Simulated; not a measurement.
**HBrCl (doublet): correlated methods under varied settings at distance Cl1–H2 along a hydrogen transfer = 1.497 Å**

Aim: run HBrCl (doublet) at one geometry under a spread of methods and options, and see what each costs and gives.

Method: the settings change from run to run; program: unnamed code, Gaussian basis.

11 further runs of the same task are left out: 7 that didn't finish, 4 set aside as unsound or not needed.

## 1. The geometry

The geometry derives from fragments relaxed apart (PBE0/def2-TZVP) and kept rigid, so it is no stationary point. A hydrogen atom is moved between rigid fragments. No spin-orbit coupling is included. The filled d shell of Br may be among the frozen orbitals whatever the setting's name suggests; the logs give the count.

3 atoms, charge 0, spin multiplicity 2.

Atoms are counted from 1 here; the program's logs count them from 0.

Bond lengths: Cl1–H2 1.497 Å.

As a file:

```xyz
3
charge 0, multiplicity 2
Cl    0.00000    0.00000   -1.68933
H     0.00000    0.00000   -0.19233
Br    0.00000    0.00000    1.88167
```

## 2. BCCD on UHF/STO-3G

Input file in.yaml:

```yaml
crystal:
  periodic: [false, false, false]
  atoms:
    - {symbol: Cl, position_ang: [0.000000, 0.000000, -1.689333]}
    - {symbol: H, position_ang: [0.000000, 0.000000, -0.192333]}
    - {symbol: Br, position_ang: [0.000000, 0.000000, 1.881667]}
basis:
  gaussian: {orbitals: STO-3G}
magnetization: {spin_polarized: true, initial_magnetization: 1}
correlation: {method: bccd, electrons: outside_noble_gas}
scf: {lower_state_search: light}
output: {forces: true}
```

On the command line:

```sh
> dft run in.yaml --threads 1 --pin off --events-out ev --progress --plain --max-ram 2393MiB
```

The program printed (excerpt; [...] marks lines left out):

```text
Functional definition: HF
  name "HF"
  cite "Fock, Z. Phys. 61, 126 (1930) doi:10.1007/BF01340294"
  parent pbe
[...]
277 factors; integrals over basis functions are off by at most 2.4e-5 eV
[...]
mean field -81627.70261174 eV, -2999.7627417373 hartree, gradient 1.9e-6 eV, S^2 0.750628; 11 other end points of the search recorded, 0 dependent functions left out
determinant -81627.70261174 eV, -2999.7627417373 hartree, with singles and doubles -81628.35029650 eV, -2999.7865437133 hartree
determinant -81627.39537304 eV, -2999.7514509233 hartree, with singles and doubles -81628.15278509 eV, -2999.7792853027 hartree
determinant -81627.70261174 eV, -2999.7627417373 hartree, with singles and doubles -81628.35026373 eV, -2999.7865425091 hartree
determinant -81627.39537304 eV, -2999.7514509233 hartree, with singles and doubles -81628.15307058 eV, -2999.7792957944 hartree
19 core orbitals not correlated: weight in the atoms' cores, before any rotation towards them, 1.000 or more for the frozen orbitals, at most 0.000 for the correlated occupied ones
reference -81627.70261174 eV, -2999.7627417373 hartree; 8, 7 occupied and 1, 2 virtual orbitals, 277 factors
second order -0.42778780 eV of doubles, -0.00000000 eV of singles
cycle   1  -0.64912626 eV  change   -1.5e-3 eV  update   3.2e-3
[...]
cycle  10  -0.64763717 eV  change   -1.7e-7 eV  update   5.9e-8
[...]
Total energy: -81628.35024891 eV, -2999.7865419644 hartree
Atom 0 at     0.000000     0.000000    -1.689333 Å, force     0.000000    -0.000000     2.969634 eV/Å
Atom 1 at     0.000000     0.000000    -0.192333 Å, force    -0.000000    -0.000000    -3.304433 eV/Å
Atom 2 at     0.000000     0.000000     1.881667 Å, force     0.000000    -0.000000     0.334799 eV/Å
Dipole moment:     0.000000     0.000000     0.678496 e Å
```

It took 1.3 s on 1 thread of Arm Neoverse V1, shared host.

From the report: ⟨S²⟩ of the determinant 0.751 (pure doublet: 0.75); correlation -0.6476 eV; largest double amplitude 0.11.

## 3. NEVPT4(SD)(13,7)/STO-3G

Input file in.yaml:

```yaml
crystal:
  periodic: [false, false, false]
  atoms:
    - {symbol: Cl, position_ang: [0.000000, 0.000000, -1.689333]}
    - {symbol: H, position_ang: [0.000000, 0.000000, -0.192333]}
    - {symbol: Br, position_ang: [0.000000, 0.000000, 1.881667]}
basis:
  gaussian: {orbitals: STO-3G}
magnetization: {spin_polarized: false, initial_magnetization: 1}
hamiltonian: {pseudopotentials: {relativity: scalar}}
correlation: {method: fic_nevpt4_sd, electrons: outside_noble_gas, active_space: {window: {electrons: 13, orbitals: 7}}}
scf: {lower_state_search: off}
```

Same command.

The program printed (excerpt; [...] marks lines left out):

```text
Functional definition: HF
  name "HF"
  cite "Fock, Z. Phys. 61, 126 (1930) doi:10.1007/BF01340294"
  parent pbe
[...]
277 factors; integrals over basis functions are off by at most 2.4e-5 eV
[...]
mean field -82321.40569767 eV, -3025.2558599365 hartree, gradient 1.0e-6 eV, S^2 0.750000; 0 other end points of the search recorded, 0 dependent functions left out
reference -82321.40569767 eV, -3025.2558599365 hartree; 27, 26 occupied and 1, 2 virtual orbitals, 277 factors
state -82321.40569767 eV, -3025.2558599365 hartree
state -82321.40569767 eV, -3025.2558599365 hartree; corrected -82321.98532647 eV, -3025.2771609019 hartree
WARN: 6 active orbitals are nearly empty or full. The corrections depend on them more than the energy does, and are more stable in an active space without them
Total energy: -82321.98532647 eV, -3025.2771609019 hartree
Relativity: scalar
Checks for a lower state left out: stability, starts, cluster_reference, orbital_swaps, neighbouring_geometries, increment
```

Wall time 1.1 s (1 thread of Arm Neoverse V1, shared host).

From the report: 4 determinants; active occupations 2.00, 2.00, 2.00, 2.00, 2.00, 2.00, 1.00. The report marks this result as in doubt.

## 4. NEVPT2(1,9)/6-31G

Input file in.yaml:

```yaml
crystal:
  periodic: [false, false, false]
  atoms:
    - {symbol: Cl, position_ang: [0.000000, 0.000000, -1.689333]}
    - {symbol: H, position_ang: [0.000000, 0.000000, -0.192333]}
    - {symbol: Br, position_ang: [0.000000, 0.000000, 1.881667]}
basis:
  gaussian: {orbitals: 6-31G}
magnetization: {spin_polarized: false, initial_magnetization: 1}
correlation: {method: sc_nevpt2, electrons: outside_noble_gas, active_space: {window: {electrons: 1, orbitals: 9}}}
accuracy: high
scf: {lower_state_search: off}
```

Same command.

The program printed (excerpt; [...] marks lines left out):

```text
Functional definition: HF
  name "HF"
  cite "Fock, Z. Phys. 61, 126 (1930) doi:10.1007/BF01340294"
  parent pbe
[...]
682 factors; integrals over basis functions are off by at most 3.8e-9 eV
[...]
mean field -82506.40395378 eV, -3032.0544204522 hartree, gradient 2.3e-8 eV, S^2 0.750000; 0 other end points of the search recorded, 0 dependent functions left out
reference -82506.40395378 eV, -3032.0544204522 hartree; 27, 26 occupied and 17, 18 virtual orbitals, 682 factors
state -82506.40395378 eV, -3032.0544204522 hartree
state -82506.40395378 eV, -3032.0544204522 hartree; corrected -82508.37526521 eV, -3032.1268648112 hartree
WARN: 8 active orbitals are nearly empty or full. The corrections depend on them more than the energy does, and are more stable in an active space without them
Total energy: -82508.37526521 eV, -3032.1268648112 hartree
Checks for a lower state left out: stability, starts, cluster_reference, orbital_swaps, neighbouring_geometries, increment
```

Wall time 2 s (1 thread of Arm Neoverse V1, shared host).

From the report: 3 determinants; active occupations 1.00, 0.00, 0.00, 0.00, 0.00, 0.00, 0.00, 0.00, 0.00. The report marks this result as in doubt.

## 5. CASSCF(5,3)/STO-3G

Input file in.yaml:

```yaml
crystal:
  periodic: [false, false, false]
  atoms:
    - {symbol: Cl, position_ang: [0.000000, 0.000000, -1.689333]}
    - {symbol: H, position_ang: [0.000000, 0.000000, -0.192333]}
    - {symbol: Br, position_ang: [0.000000, 0.000000, 1.881667]}
basis:
  gaussian: {orbitals: STO-3G}
magnetization: {spin_polarized: false, initial_magnetization: 1}
correlation: {active_space: {window: {electrons: 5, orbitals: 3}}}
```

Launched as before.

The program printed:

```text
Functional definition: HF
  name "HF"
  cite "Fock, Z. Phys. 61, 126 (1930) doi:10.1007/BF01340294"
  parent pbe
  exchange = exact_x
  correlation = 0
277 factors; integrals over basis functions are off by at most 2.4e-5 eV
mean field evaluation 1: about -81626.8649 eV, gradient 1.1e1 eV
mean field evaluation 2: about -81626.8733 eV, gradient 1.1e1 eV
mean field evaluation 4: about -81627.6977 eV, gradient 2.7e-1 eV
mean field evaluation 8: about -81627.6984 eV, gradient 1.8e-6 eV
mean field evaluation 16: about -81627.6984 eV, gradient 8.1e-7 eV
mean field evaluation 32: about -81627.6703 eV, gradient 1.1e0 eV
mean field -81627.69837473 eV, -2999.7625860301 hartree, gradient 1.1e-6 eV, S^2 0.750000; 9 other end points of the search recorded, 0 dependent functions left out
reference -81627.69837473 eV, -2999.7625860301 hartree; 27, 26 occupied and 1, 2 virtual orbitals, 277 factors
state -81627.69837473 eV, -2999.7625860301 hartree
Total energy: -81627.69837473 eV, -2999.7625860301 hartree
```

It took 0.51 s on 1 thread of Arm Neoverse V1, shared host.

From the report: 3 determinants; active occupations 2.00, 2.00, 1.00. With so small a space the active step adds no correlation: the energy is the mean field's.

## 6. CCSD/STO-3G

in.yaml: that of step 5 with these lines changed.

```diff
@@ -8,3 +8,4 @@
   gaussian: {orbitals: STO-3G}
-magnetization: {spin_polarized: false, initial_magnetization: 1}
-correlation: {active_space: {window: {electrons: 5, orbitals: 3}}}
+magnetization: {spin_polarized: true, initial_magnetization: 1}
+hamiltonian: {xc: {name: B3LYP}}
+correlation: {method: ccsd, electrons: outside_noble_gas, diis_vectors: 1}
```

The command is unchanged.

The program printed (excerpt; [...] marks lines left out):

```text
Functional definition: B3LYP
  name "B3LYP"
  cite "Stephens, Devlin, Chabalowski & Frisch, J. Phys. Chem. 98, 11623 (1994) doi:10.1021/j100096a001"
  cite "Becke, Phys. Rev. A 38, 3098 (1988) doi:10.1103/PhysRevA.38.3098"
  cite "Lee, Yang & Parr, Phys. Rev. B 37, 785 (1988) doi:10.1103/PhysRevB.37.785"
  cite "Vosko, Wilk & Nusair, Can. J. Phys. 58, 1200 (1980) doi:10.1139/p80-159"
[...]
277 factors; integrals over basis functions are off by at most 2.4e-5 eV
[...]
mean field -81680.49348420 eV, -3001.7027705173 hartree, gradient 2.9e-7 eV, S^2 0.750280; 10 other end points of the search recorded, 0 dependent functions left out
19 core orbitals not correlated: weight in the atoms' cores, before any rotation towards them, 1.000 or more for the frozen orbitals, at most 0.000 for the correlated occupied ones
reference -81627.50669503 eV, -2999.7555419312 hartree; 8, 7 occupied and 1, 2 virtual orbitals, 277 factors
second order -0.46607758 eV of doubles, -0.11463674 eV of singles
cycle   1  -0.70296153 eV  change   -1.2e-1 eV  update   4.0e-2
[...]
cycle  12  -0.81173668 eV  change   -9.8e-6 eV  update   8.5e-6
Total energy: -81628.31843172 eV, -2999.7853727041 hartree
```

It took 3.2 s on 1 thread of Arm Neoverse V1, shared host.

From the report: ⟨S²⟩ of the determinant 0.750 (pure doublet: 0.75); correlation -0.8117 eV; T1 0.025; largest double amplitude 0.10. The orbitals are Kohn-Sham ones, so correlation energy and T1 don't compare with those on Hartree-Fock orbitals.

## 7. BCCD on UHF/cc-pVDZ

in.yaml: that of step 6 with these lines changed.

```diff
@@ -7,5 +7,5 @@
 basis:
-  gaussian: {orbitals: STO-3G}
+  gaussian: {orbitals: cc-pVDZ}
 magnetization: {spin_polarized: true, initial_magnetization: 1}
-hamiltonian: {xc: {name: B3LYP}}
-correlation: {method: ccsd, electrons: outside_noble_gas, diis_vectors: 1}
+correlation: {method: bccd, electrons: outside_noble_gas}
+accuracy: high
```

The command is unchanged.

The program printed (excerpt; [...] marks lines left out):

```text
Functional definition: HF
  name "HF"
  cite "Fock, Z. Phys. 61, 126 (1930) doi:10.1007/BF01340294"
  parent pbe
[...]
926 factors; integrals over basis functions are off by at most 4.6e-9 eV
[...]
mean field -82516.62856927 eV, -3032.4301681408 hartree, gradient 5.2e-8 eV, S^2 0.756226; 12 other end points of the search recorded, 0 dependent functions left out
determinant -82516.62856927 eV, -3032.4301681408 hartree, with singles and doubles -82524.13319250 eV, -3032.7059579580 hartree
determinant -82516.43453138 eV, -3032.4230373800 hartree, with singles and doubles -82524.00545167 eV, -3032.7012635690 hartree
determinant -82514.35080536 eV, -3032.3464618612 hartree, with singles and doubles -82521.85828795 eV, -3032.6223567577 hartree
determinant -82516.62856927 eV, -3032.4301681408 hartree, with singles and doubles -82524.13328663 eV, -3032.7059614169 hartree
determinant -82516.43453138 eV, -3032.4230373800 hartree, with singles and doubles -82524.00558505 eV, -3032.7012684706 hartree
19 core orbitals not correlated: weight in the atoms' cores, before any rotation towards them, 1.000 or more for the frozen orbitals, at most 0.000 for the correlated occupied ones
reference -82516.62856927 eV, -3032.4301681408 hartree; 8, 7 occupied and 23, 24 virtual orbitals, 926 factors
second order -6.69964942 eV of doubles, -0.00000000 eV of singles
cycle   1  -7.50237136 eV  change    2.3e-3 eV  update   2.0e-3
[...]
cycle  19  -7.50183046 eV  change   2.8e-10 eV  update   1.0e-9
Total energy: -82524.13039973 eV, -3032.7058553253 hartree
```

It took 12 s on 1 thread of Arm Neoverse V1, shared host.

From the report: ⟨S²⟩ of the determinant 0.756 (pure doublet: 0.75); correlation -7.5018 eV; largest double amplitude 0.06.

## 8. BCCD(T) on UHF/def2-SVP

in.yaml: that of step 7 with these lines changed.

```diff
@@ -7,5 +7,5 @@
 basis:
-  gaussian: {orbitals: cc-pVDZ}
+  gaussian: {orbitals: def2-SVP}
 magnetization: {spin_polarized: true, initial_magnetization: 1}
-correlation: {method: bccd, electrons: outside_noble_gas}
-accuracy: high
+correlation: {method: bccd_t, electrons: valence}
+scf: {omitted_lower_state_checks: [cluster_reference]}
```

Launched as before.

The program printed (excerpt; [...] marks lines left out):

```text
Functional definition: HF
  name "HF"
  cite "Fock, Z. Phys. 61, 126 (1930) doi:10.1007/BF01340294"
  parent pbe
[...]
519 factors; integrals over basis functions are off by at most 1.3e-3 eV
[...]
mean field -82504.68142491 eV, -3031.9911186836 hartree, gradient 4.8e-6 eV, S^2 0.756498; 12 other end points of the search recorded, 0 dependent functions left out
14 core orbitals not correlated: weight in the atoms' cores, before any rotation towards them, 1.000 or more for the frozen orbitals, at most 0.000 for the correlated occupied ones
reference -82504.68142491 eV, -3031.9911186836 hartree; 13, 12 occupied and 28, 29 virtual orbitals, 519 factors
second order -9.74677050 eV of doubles, -0.00000000 eV of singles
cycle   1  -10.12542226 eV  change   -3.8e-1 eV  update   5.1e-2
[...]
cycle  10  -10.34671762 eV  change    1.4e-5 eV  update   2.3e-5
perturbative correction -0.18106620 eV, -0.0066540602 hartree
Total energy: -82515.20920872 eV, -3032.3780076030 hartree
Checks for a lower state left out: cluster_reference
```

Run time: 6.5 s. Hardware: 1 thread of Arm Neoverse V1, shared host.

From the report: ⟨S²⟩ of the determinant 0.756 (pure doublet: 0.75); correlation -10.5278 eV; largest double amplitude 0.06.

## 9. NEVPT2(7,7)/cc-pVDZ

Input file in.yaml:

```yaml
crystal:
  periodic: [false, false, false]
  atoms:
    - {symbol: Cl, position_ang: [0.000000, 0.000000, -1.689333]}
    - {symbol: H, position_ang: [0.000000, 0.000000, -0.192333]}
    - {symbol: Br, position_ang: [0.000000, 0.000000, 1.881667]}
basis:
  gaussian: {orbitals: cc-pVDZ}
magnetization: {spin_polarized: false, initial_magnetization: 1}
correlation: {method: sc_nevpt2, electrons: valence, active_space: {window: {electrons: 7, orbitals: 7}}}
```

Same command.

The program printed (excerpt; [...] marks lines left out):

```text
Functional definition: HF
  name "HF"
  cite "Fock, Z. Phys. 61, 126 (1930) doi:10.1007/BF01340294"
  parent pbe
[...]
553 factors; integrals over basis functions are off by at most 1.7e-3 eV
[...]
mean field -82516.53100487 eV, -3032.4265827154 hartree, gradient 3.6e-6 eV, S^2 0.750000; 13 other end points of the search recorded, 0 dependent functions left out
reference -82516.53100487 eV, -3032.4265827154 hartree; 27, 26 occupied and 23, 24 virtual orbitals, 553 factors
state -82517.87260960 eV, -3032.4758857800 hartree
state -82517.87260960 eV, -3032.4758857800 hartree; corrected -82523.70006527 eV, -3032.6900408259 hartree
state -82517.74014167 eV, -3032.4710176732 hartree
state -82517.74014167 eV, -3032.4710176732 hartree; corrected -82523.71269084 eV, -3032.6905048067 hartree
state -82517.74014167 eV, -3032.4710176732 hartree; corrected -82523.71269084 eV, -3032.6905048067 hartree
WARN: the results are in doubt because another end's mean lies 0.132 eV lower, and its corrected mean 0.013 eV higher
Total energy: -82523.71269084 eV, -3032.6905048067 hartree
In doubt: another end's mean lies 0.132 eV lower, and its corrected mean 0.013 eV higher
```

It took 18 s on 1 thread of Arm Neoverse V1, shared host.

From the report: 321 determinants; active occupations 1.99, 1.99, 1.96, 1.00, 0.04, 0.01, 0.01. Mind the lines of doubt at the end of the log.

## 10. All runs side by side

Where basis and cores are those of an earlier UCCSDT(Q)/cc-pVDZ run (-82524.2734 eV), and the state is the same kind, the miss against it is given. † marks a result that the program doubts.

| level | correlated | functions | energy (eV) | from UCCSDT(Q) (meV) | time |
| --- | --- | --- | --- | --- | --- |
| BCCD on UHF/STO-3G | outside noble gas | 28 | -81628.3502 |  | 1.3 s |
| NEVPT4(SD)(13,7)/STO-3G (relativity set) † | outside noble gas | 28 | -82321.9853 |  | 1.1 s |
| NEVPT2(1,9)/6-31G † | outside noble gas | 44 | -82508.3753 |  | 2 s |
| CASSCF(5,3)/STO-3G |  | 28 | -81627.6984 |  | 0.51 s |
| CCSD/STO-3G (on B3LYP orbitals) | outside noble gas | 28 | -81628.3184 |  | 3.2 s |
| BCCD on UHF/cc-pVDZ | outside noble gas | 50 | -82524.1304 | 143.0 | 12 s |
| BCCD(T) on UHF/def2-SVP | valence | 55 | -82515.2092 |  | 6.5 s |
| NEVPT2(7,7)/cc-pVDZ † | valence | 50 | -82523.7127 |  | 18 s |

## 11. Outcome

| quantity | value |
| --- | --- |
| runs | 8 |
| quickest | CASSCF(5,3)/STO-3G, 0.51 s |
| slowest | NEVPT2(7,7)/cc-pVDZ †, 18 s |

In words: Total energies in different bases, with other cores or another treatment of relativity can't be set against each other. NEVPT2(7,7)/cc-pVDZ † took 34 times as long as CASSCF(5,3)/STO-3G; the jobs differ in more than the method.
